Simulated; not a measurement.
# TiCo3: symmetry broken, then relaxed and further scans, part 3 of 4

Aim: for TiCo3, relax the cell and disturb the structure and relax it again.

DFT PBEsol, scalar-relativistic, plane waves, PAW. Earlier steps stand in the parts before.

### 4 Zero of the scan

The input, input.yaml:

```yaml
crystal:
  lattice:
    - [5.0435242441, 0.0, 0.0]
    - [-2.5217621221, 4.36782012, 0.0]
    - [0.0, 0.0, 4.0805572029]
  atoms:
    - { symbol: Ti, position: [0.3333333333, 0.6666666667, 0.25], spin: -0.27 }
    - { symbol: Ti, position: [0.6666666667, 0.3333333333, 0.75], spin: -0.27 }
    - { symbol: Co, position: [0.8379431402, 0.1620568598, 0.25], spin: 1.15 }
    - { symbol: Co, position: [0.8379431402, 0.6758862804, 0.25], spin: 1.15 }
    - { symbol: Co, position: [0.3241137196, 0.1620568598, 0.25], spin: 1.15 }
    - { symbol: Co, position: [0.1620568598, 0.8379431402, 0.75], spin: 1.15 }
    - { symbol: Co, position: [0.1620568598, 0.3241137196, 0.75], spin: 1.15 }
    - { symbol: Co, position: [0.6758862804, 0.8379431402, 0.75], spin: 1.15 }
basis:
  ecutwfc: 420
kpoints:
  mp_grid: { grid: [12, 12, 8] }
hamiltonian:
  xc: pbesol
scf:
  occupations: { method: gaussian, width: 0.15 }
output:
  forces: true
  stress: true
  eigenvalues: true
  populations: true
  write_density: true
  write_potential: true
  elf: true
  volumetric_format: npy
magnetization:
  spin_polarized: true
```

Started as:

```sh
dft run input.yaml --threads 2 --pin off --max-ram 5120MiB --backend cpu --events-out ev --progress --plain --runs-dir out
```

The log of the run:

```text
Warning: RAYON_NUM_THREADS=2 ignored (pool sized by the plan → 2); use --threads N
Engine: dft, x86_64-unknown-linux-gnu
Pseudopotentials: kind: paw
Pseudopotential: Ti, paw, valence charge 12, recommended cutoff 420 eV (normal), Ti.paw
Pseudopotential: Co, paw, valence charge 17, recommended cutoff 420 eV (normal), Co.paw
Functional definition: PBEsol
  exchange = pbesol_x
  correlation = pbesol_c
Crystal: 8 atoms, lattice volume = 89.891 Å³
Basis set: ecut = 420 eV, 1735 PW (Γ), exchange–correlation on 72×72×60 points (8 copies of the dense FFT grid, shifted against one another)
Bands: 81, of which v1, the nominal top of the filled ones, is band 63 counted from 1 (62 counted from 0)
Symmetry: 24 space group operations
Space group: P63/mmc (ITA 194), of the structure as read, at distance tolerance 4.5e-5 Å
Magnetic group: BNS 194.263 (UNI 1493), of the structure as read, at distance tolerance 4.5e-5 Å
k-points: 95 of 1152
Non-local potential: Ti, projectors of the file, l = 0: 3, l = 1: 2, l = 2: 3, l = 3: 1
Non-local potential: Co, projectors of the file, l = 0: 3, l = 1: 2, l = 2: 3, l = 3: 1
PAW form: soft (Blöchl's): semilocal exchange-correlation on the pseudo side does not see the compensation charge
PAW frozen core: Ti, regenerated for the run's functional, and the local potential with it (the file was generated under x = pbe(κ = 0.804, μ = 0.2195149727645171), c = pbe(β = 0.06672455060314922))
PAW frozen core: Co, regenerated for the run's functional, and the local potential with it (the file was generated under x = pbe(κ = 0.804, μ = 0.2195149727645171), c = pbe(β = 0.06672455060314922))
PAW one-centre angular grid: Ti, 590 points (default); XC on 64 Gauss nodes
PAW one-centre angular grid: Co, 590 points (default); XC on 64 Gauss nodes
Initial density: superposition of atomic densities (chi_scale 0.1, normalization cell)
Starting moments: Σ|m| = 7.44 μB on 8 of 8 sites
Initial wavefunctions: pseudopotential atomic-orbital guess
Functional: x = pbesol(κ = 0.804, μ = 0.12345679012345678), c = pbesol(β = 0.046)
SCF iter   1: F=—  HF=-35507.822734 eV  |F-HF|=—  |Δ(HF+E_count)|=         —  Δρ=1.30e-1 (↑1.30e-1 ↓4.00e-2)  dr2=1.21e1  dr2_m=2.82e0  M=3.018 μB ∫|m|=3.918 μB  β_m=0.30  ethr=3.10e-3  ⟨swp⟩=4.3  Hψ=44006  notcnv=0  defer=11
Mixer restart at iter 1: flushing history
preconditioner: auto → Kerker (q_TF=auto, 2.886 Å⁻¹)  [metal: Δε(μ)=0.002 eV  Ē_g=10.546 eV  σ=0.150 eV  W_gap=0.01  n_scr=32 (ndim 8)  ℏωp=33.7 eV  f_vac=0.000  D(μ)=10.27/eV (n_scr^D=136)]
spin=Collinear: Kerker preconditioning applied to the charge; magnetization (m = ρ↑ − ρ↓) channel mixes plain (no charge-response kernel on spin).
SCF iter   2: F=—  HF=-35502.735685 eV  |F-HF|=—  |Δ(HF+E_count)|=    5.09e0  Δρ=2.63e-2 (↑1.90e-2 ↓2.63e-2)  dr2=1.63e0  dr2_m=6.22e-2  M=4.973 μB ∫|m|=6.140 μB  β_m=0.31  ethr=3.10e-3  ⟨swp⟩=2.0  Hψ=25018  notcnv=0  defer=1621
SCF iter   3: F=—  HF=-35504.212339 eV  |F-HF|=—  |Δ(HF+E_count)|=    1.48e0  Δρ=2.52e-2 (↑2.52e-2 ↓1.83e-2)  dr2=9.50e-1  dr2_m=2.19e-1  M=5.399 μB ∫|m|=6.669 μB  β_m=0.66  ethr=1.29e-3  ⟨swp⟩=2.0  Hψ=18284  notcnv=0  defer=1639
SCF iter   4: F=—  HF=-35507.533696 eV  |F-HF|=—  |Δ(HF+E_count)|=    3.32e0  Δρ=2.15e-2 (↑2.15e-2 ↓1.15e-2)  dr2=8.23e-1  dr2_m=2.44e-2  M=5.408 μB ∫|m|=6.851 μB  β_m=0.82  ethr=7.54e-4  ⟨swp⟩=2.1  Hψ=24195  notcnv=0  defer=1639
SCF iter   5: F=—  HF=-35507.768885 eV  |F-HF|=—  |Δ(HF+E_count)|=   2.35e-1  Δρ=5.24e-3 (↑5.24e-3 ↓4.47e-3)  dr2=3.73e-2  dr2_m=1.16e-2  M=5.203 μB ∫|m|=6.652 μB  β_m=0.80  ethr=6.53e-4  ⟨swp⟩=2.1  Hψ=23316  notcnv=0  defer=1597
SCF iter   6: F=—  HF=-35507.797631 eV  |F-HF|=—  |Δ(HF+E_count)|=   2.87e-2  Δρ=4.89e-3 (↑2.12e-3 ↓4.89e-3)  dr2=5.98e-3  dr2_m=8.70e-3  M=5.178 μB ∫|m|=6.683 μB  β_m=0.90  ethr=2.96e-5  ⟨swp⟩=2.1  Hψ=24693  notcnv=0  defer=1578
SCF iter   7: F=—  HF=-35507.802904 eV  |F-HF|=—  |Δ(HF+E_count)|=   5.27e-3  Δρ=1.77e-3 (↑1.77e-3 ↓1.58e-3)  dr2=4.41e-4  dr2_m=2.22e-3  M=5.232 μB ∫|m|=6.787 μB  β_m=0.95  ethr=4.75e-6  ⟨swp⟩=2.0  Hψ=27462  notcnv=0  defer=1578
SCF iter   8: F=—  HF=-35507.803276 eV  |F-HF|=—  |Δ(HF+E_count)|=   3.71e-4  Δρ=1.82e-3 (↑1.82e-3 ↓6.71e-4)  dr2=8.40e-4  dr2_m=1.25e-3  M=5.243 μB ∫|m|=6.815 μB  β_m=0.97  ethr=3.50e-7  ⟨swp⟩=2.0  Hψ=21195  notcnv=0  defer=1578
SCF iter   9: F=—  HF=-35507.803238 eV  |F-HF|=—  |Δ(HF+E_count)|=   3.79e-5  Δρ=5.89e-4 (↑4.43e-4 ↓5.89e-4)  dr2=1.92e-5  dr2_m=2.16e-4  M=5.242 μB ∫|m|=6.822 μB  β_m=0.99  ethr=3.50e-7  ⟨swp⟩=2.2  Hψ=24286  notcnv=0  defer=1578
SCF iter  10: F=—  HF=-35507.803229 eV  |F-HF|=—  |Δ(HF+E_count)|=   9.36e-6  Δρ=2.48e-4 (↑3.46e-5 ↓2.48e-4)  dr2=3.89e-5  dr2_m=1.42e-5  M=5.249 μB ∫|m|=6.835 μB  β_m=0.99  ethr=1.52e-8  ⟨swp⟩=2.0  Hψ=23577  notcnv=0  defer=1578
SCF iter  11: F=—  HF=-35507.803237 eV  |F-HF|=—  |Δ(HF+E_count)|=   8.85e-6  Δρ=3.61e-5 (↑1.55e-5 ↓3.61e-5)  dr2=1.98e-6  dr2_m=1.23e-7  M=5.252 μB ∫|m|=6.841 μB  β_m=1.00  ethr=1.52e-8  ⟨swp⟩=2.0  Hψ=20886  notcnv=0  defer=1578
SCF iter  12: F=—  HF=-35507.803238 eV  |F-HF|=—  |Δ(HF+E_count)|=   2.55e-7  Δρ=1.44e-5 (↑4.43e-6 ↓1.44e-5)  dr2=3.33e-7  dr2_m=2.31e-8  M=5.252 μB ∫|m|=6.842 μB  β_m=1.00  ethr=1.58e-9  ⟨swp⟩=2.1  Hψ=20345  notcnv=0  defer=1578
SCF iter  13: F=—  HF=-35507.803238 eV  |F-HF|=—  |Δ(HF+E_count)|=   7.29e-9  Δρ=2.19e-6 (↑2.02e-6 ↓2.19e-6)  dr2=1.38e-8  dr2_m=5.94e-11  M=5.253 μB ∫|m|=6.842 μB  β_m=1.00  ethr=2.64e-10  ⟨swp⟩=2.0  Hψ=21610  notcnv=0  defer=1578
SCF iter  14: F=-35507.803238 eV  HF=-35507.803238 eV  |F-HF|=2.64e-8  |Δ(HF+E_count)|=   5.59e-9  Δρ=3.22e-6 (↑2.54e-6 ↓3.22e-6)  dr2=2.88e-8  dr2_m=1.20e-10  M=5.253 μB ∫|m|=6.842 μB  ethr=1.10e-11  ⟨swp⟩=10.7  Hψ=90456  notcnv=0
SCF 1 converged in 14 iterations: F = -35507.803238 eV  dr2 = 2.88e-8
SCF converged after 14 iterations
Magnetization: 5.2527 μB (65.6263 up, 60.3737 down)
Absolute magnetization: 6.8427 μB (∫|ρ↑−ρ↓|, with the PAW one-centre terms)
Spin contamination: 0.2218 ħ² per cell (⟨S²⟩ above its minimum at these occupations)
Per-site moments (μB) at R_I (Å): [(-0.24319122832385842, 1.0403594978119244), (-0.24319122832385837, 1.0403594978119244), (1.0036808804987511, 1.011455405389243), (1.0036808804987498, 1.011455405389243), (1.0036808804987518, 1.011455405389243), (1.003680880498751, 1.011455405389243), (1.0036808804987503, 1.011455405389243), (1.003680880498752, 1.011455405389243)]
Free energy (F): -35507.803238 eV
Harris-Foulkes:  -35507.803238 eV  (|F-HF|=2.64e-8)
Internal energy: -35507.675328 eV  (E = F + TS)
E sigma→0 (E₀):  -35507.739283 eV
Entropy (-TS):   -0.127909 eV (-15.989 meV/atom)
Fermi energy:    18.542209 eV
--- Per-component energies (eV) ---
  E_band       = -1633.198886
  E_kinetic    = 3293.703921
  E_local      = -18911.842693  (includes V_loc(G=0)·N_el)
  E_nonlocal   = 2746.956672
  E_hartree    = 7994.813489
  E_xc         = -1148.207275
  E_vxc        = -1481.177205  (∫ρ·V_xc dr)
  E_paw        = -10942.750249  (= ΣΔE_a)
  E_vpaw       = -3270.445777  (= ΣTr[D̂ρ^β])
  E_aug_tail   = 0.000637  (compensation charges beyond the density's cutoff)
  E_ewald      = -18541.759117
  E_core_change = 1.409284  (= ΣΔE_core)
  E_smearing   = -0.127909  (= −TS)
  E_closure    = 0.000000  (closes the sum)
  Σ components = -35507.803238   (vs F -35507.803238, Δ=0.00e0)
--- Forces (eV/Å), atoms counted from 1 ---
  atom   1  Ti     0.00000000     0.00000000    -0.00000000
  atom   2  Ti    -0.00000000    -0.00000000     0.00000000
  atom   3  Co     0.01385670    -0.00800017     0.00000000
  atom   4  Co    -0.00000000     0.01600034     0.00000000
  atom   5  Co    -0.01385670    -0.00800017     0.00000000
  atom   6  Co    -0.01385670     0.00800017     0.00000000
  atom   7  Co     0.00000000    -0.01600034    -0.00000000
  atom   8  Co     0.01385670     0.00800017     0.00000000
  max |Σ_I F_I| component: 8.67e-18 eV/Å
--- Stress (GPa, compression-positive) ---
       -0.195999      -0.000000      -0.000000
       -0.000000      -0.195999      -0.000000
       -0.000000      -0.000000      -0.255903
  P = ⅓ Tr σ = -0.2160 GPa (-2.160 kbar)
--- Band table (eV; the first three rows and the last of 190) ---
  k-point 0 ↑: bands = ["-76.5285", "-76.4938", "-76.4938", "-76.4901", "-76.4750", "-76.4750", "-40.0687", "-40.0502", "-39.9994", "-39.9864", "-39.9864", "-39.9458", "-39.9458", "-39.9365", "-39.9365", "-39.8750", "-39.8750", "-39.8693", "-39.8396", "-39.8139", "-39.8139", "-39.8041", "-39.8041", "-39.7932", "-37.4579", "-37.4475", "-13.9015", "-13.9015", "-13.8716", "-13.8571", "-13.8571", "-13.8278", "10.2234", "13.8995", "14.2434", "14.2434", "14.3491", "14.3491", "14.4538", "14.6095", "14.6809", "14.6809", "14.8700", "16.2016", "16.3623", "16.3940", "16.3940", "16.6630", "16.6630", "16.7363", "16.7363", "16.8139", "17.1715", "17.1715", "17.1999", "17.1999", "17.2243", "17.2243", "17.5044", "17.5044", "17.5903", "18.2943", "18.3779", "18.4560", "18.5275", "19.0353", "19.8910", "19.8910", "20.2541", "20.2541", "20.7174", "20.7174", "21.0836", "21.0836", "22.3904", "22.3904", "22.9498", "23.8409", "23.8409", "24.3446", "26.9760"]
  k-point 1 ↑: bands = ["-76.5270", "-76.4931", "-76.4931", "-76.4915", "-76.4758", "-76.4758", "-40.0658", "-40.0493", "-39.9970", "-39.9970", "-39.9959", "-39.9468", "-39.9468", "-39.9303", "-39.9303", "-39.8699", "-39.8699", "-39.8664", "-39.8477", "-39.8139", "-39.8139", "-39.8037", "-39.8037", "-39.7961", "-37.4570", "-37.4475", "-13.8995", "-13.8995", "-13.8718", "-13.8584", "-13.8584", "-13.8314", "10.3851", "13.8436", "14.0223", "14.0223", "14.3820", "14.3820", "14.4479", "14.4900", "15.0197", "15.0197", "15.1428", "15.9344", "15.9344", "16.0050", "16.2714", "16.6649", "16.6649", "16.8560", "16.8972", "16.8972", "17.0941", "17.0941", "17.1164", "17.1164", "17.5797", "17.5797", "17.6897", "17.6897", "18.0016", "18.0802", "18.3289", "18.4026", "18.5223", "18.8160", "19.8716", "19.8716", "20.2630", "20.2630", "20.7489", "20.7489", "20.9342", "20.9342", "22.2221", "22.2221", "22.7678", "23.7420", "23.7420", "24.2327", "27.5217"]
  k-point 2 ↑: bands = ["-76.5228", "-76.4957", "-76.4911", "-76.4911", "-76.4778", "-76.4778", "-40.0586", "-40.0471", "-40.0096", "-40.0096", "-39.9847", "-39.9685", "-39.9685", "-39.9038", "-39.9038", "-39.8703", "-39.8625", "-39.8625", "-39.8582", "-39.8137", "-39.8137", "-39.8044", "-39.8037", "-39.8037", "-37.4546", "-37.4476", "-13.8938", "-13.8938", "-13.8714", "-13.8624", "-13.8624", "-13.8407", "10.8550", "13.6501", "13.8333", "13.8333", "14.3347", "14.4186", "14.4186", "14.5562", "15.4199", "15.4199", "15.4479", "15.4479", "15.4660", "15.5636", "16.4754", "16.7333", "16.7333", "16.7693", "16.9481", "16.9481", "17.0756", "17.0756", "17.1651", "17.1651", "17.3135", "17.7071", "17.7071", "18.0439", "18.2520", "18.2520", "18.4098", "18.5074", "18.8484", "18.8491", "19.8080", "19.8080", "20.2970", "20.2970", "20.5664", "20.5664", "20.8346", "20.8346", "21.8475", "21.8475", "22.2454", "23.4322", "23.4322", "23.6460", "27.9286"]
  k-point 94 ↓: bands = ["-75.3104", "-75.3104", "-75.3017", "-75.3017", "-75.2933", "-75.2933", "-38.8752", "-38.8752", "-38.8403", "-38.8403", "-38.8223", "-38.8223", "-38.7434", "-38.7434", "-38.7127", "-38.7127", "-38.7125", "-38.7125", "-38.6990", "-38.6990", "-38.6805", "-38.6805", "-38.6521", "-38.6521", "-37.6620", "-37.6620", "-14.1451", "-14.1451", "-14.1293", "-14.1293", "-14.0726", "-14.0726", "14.0332", "14.0332", "14.4981", "14.4981", "14.7684", "14.7684", "16.0867", "16.0867", "16.1064", "16.1064", "16.4793", "16.4793", "16.5427", "16.5427", "16.5689", "16.5689", "16.9883", "16.9883", "17.0145", "17.0145", "17.2854", "17.2854", "17.4052", "17.4052", "18.2715", "18.2715", "18.4282", "18.4282", "18.4787", "18.4787", "18.6559", "18.6559", "19.3798", "19.3798", "19.9175", "19.9175", "20.3027", "20.3027", "20.7722", "20.7722", "21.1908", "21.1908", "21.6461", "21.6461", "21.8358", "21.8358", "26.0025", "26.0025", "27.7557"]
--- Löwdin populations: 8 sites ---
  site symbol       q [e]    m [muB]
     0     Ti     11.8898    -0.3372
     1     Ti     11.8898    -0.3372
     2     Co     16.8025     1.0113
     3     Co     16.8025     1.0113
     4     Co     16.8025     1.0113
     5     Co     16.8025     1.0113
     6     Co     16.8025     1.0113
     7     Co     16.8025     1.0113
  spilling = 0.011155 (of n_electrons = 126.000000)
```

Wall time 42 s (2 threads of Intel Xeon 6975P-C (Granite Rapids), shared host); peak memory 1.3 GiB.

By site:

```csv
atom,moment in the atom's sphere (μB),Löwdin electrons
Ti1,-0.24,11.89
Ti2,-0.24,11.89
Co3,1.00,16.80
Co4,1.00,16.80
Co5,1.00,16.80
Co6,1.00,16.80
Co7,1.00,16.80
Co8,1.00,16.80
```

The Löwdin counts miss 1.41 of the 126 electrons, which the atomic orbitals do not span, so they are no charges.

Density in a lattice plane of the grid's cell (edges 5.04 and 5.04 Å, at 0.250 of the third edge), which holds Ti and Co.

Ten even steps from ' ' (0.26 e/Å³) to '@' (46.71 e/Å³):
```
                                                
                                                
                                                
                                          ....  
                ......                ..--==::..
              ........              ..==%%##--..
            ....::....              --##@@++..  
            ........                ::----..    
                                      ..        
                                                
                                                
                                                
                                                
                                                
              ..::::..                  ::--::..
            ..==##**::              ..--####--..
          ..==%%@@++..              ::##@@**::  
          ..--++==..                ::++==::    
            ....                    ......      
                                                
```
Columns run along the first of these edges and rows up along the second, over one cell in 24 and 20 even steps from the bottom left corner. Atoms in the plane (fractional): Ti at (0.33, 0.67), Co at (0.84, 0.16), Co at (0.84, 0.68), Co at (0.32, 0.16).

ELF in the same plane.

Values, 12 rows by 12 columns:
```
0.21 0.29 0.24 0.24 0.22 0.15 0.14 0.22 0.25 0.24 0.27 0.22
0.19 0.24 0.33 0.18 0.31 0.48 0.29 0.15 0.34 0.25 0.21 0.29
0.26 0.24 0.18 0.45 0.50 0.55 0.47 0.15 0.25 0.30 0.76 0.78
0.23 0.22 0.31 0.50 0.05 0.54 0.30 0.21 0.24 0.71 0.97 0.71
0.25 0.15 0.48 0.55 0.54 0.47 0.14 0.24 0.24 0.65 0.65 0.25
0.34 0.14 0.29 0.47 0.30 0.14 0.34 0.26 0.16 0.20 0.17 0.26
0.25 0.22 0.15 0.15 0.21 0.24 0.26 0.33 0.25 0.25 0.32 0.26
0.23 0.25 0.34 0.25 0.24 0.24 0.16 0.25 0.38 0.26 0.18 0.24
0.26 0.24 0.25 0.30 0.71 0.65 0.20 0.25 0.26 0.24 0.65 0.72
0.19 0.27 0.21 0.76 0.97 0.65 0.17 0.32 0.18 0.65 0.97 0.77
0.21 0.22 0.29 0.78 0.71 0.25 0.26 0.26 0.24 0.72 0.77 0.30
0.34 0.21 0.19 0.26 0.23 0.25 0.34 0.25 0.23 0.26 0.19 0.21
```
Columns run along the first of these edges and rows up along the second, over one cell in 12 and 12 even steps from the bottom left corner. Atoms in the plane (fractional): Ti at (0.33, 0.67), Co at (0.84, 0.16), Co at (0.84, 0.68), Co at (0.32, 0.16).

Both are smooth fields of the valence electrons: close to the nuclei they are not physical.

Spin density (up less down) in a lattice plane of the grid's cell (edges 5.04 and 5.04 Å, at 0.250 of the third edge), which holds Ti and Co.

Values in e/Å³, 12 rows by 12 columns:
```
 0.01  0.00  0.00 -0.01 -0.02 -0.02 -0.02 -0.02 -0.01  0.00  0.00  0.01
 0.07  0.00 -0.02 -0.02 -0.04 -0.05 -0.04 -0.02 -0.02  0.00  0.08  0.14
 0.10 -0.01 -0.02 -0.05 -0.12 -0.12 -0.05 -0.02 -0.01  0.13  1.10  0.90
 0.03 -0.02 -0.04 -0.12 -0.20 -0.12 -0.03 -0.01  0.03  0.74  3.35  0.69
 0.00 -0.02 -0.05 -0.12 -0.12 -0.05 -0.02  0.00  0.10  0.57  0.64  0.10
-0.01 -0.02 -0.04 -0.05 -0.03 -0.02 -0.01  0.00  0.04  0.08  0.05  0.00
 0.00 -0.02 -0.02 -0.02 -0.01  0.00  0.00  0.00  0.00  0.00  0.00  0.00
 0.03 -0.01 -0.02 -0.01  0.03  0.10  0.04  0.00 -0.01  0.00  0.05  0.09
 0.10  0.00  0.00  0.13  0.74  0.57  0.08  0.00  0.00  0.10  0.71  0.61
 0.07  0.00  0.08  1.10  3.35  0.64  0.05  0.00  0.05  0.71  3.42  0.98
 0.01  0.01  0.14  0.90  0.69  0.10  0.00  0.00  0.09  0.61  0.98  0.16
-0.01  0.01  0.07  0.10  0.03  0.00 -0.01  0.00  0.03  0.10  0.07  0.01
```
Columns run along the first of these edges and rows up along the second, over one cell in 12 and 12 even steps from the bottom left corner. Atoms in the plane (fractional): Ti at (0.33, 0.67), Co at (0.84, 0.16), Co at (0.84, 0.68), Co at (0.32, 0.16).

Reference values: F = -35507.8032 eV; pressure -0.22 GPa; largest force 0.016 eV/Å; gap on the mesh none (metal).

(Continued in part 4 of 4.)
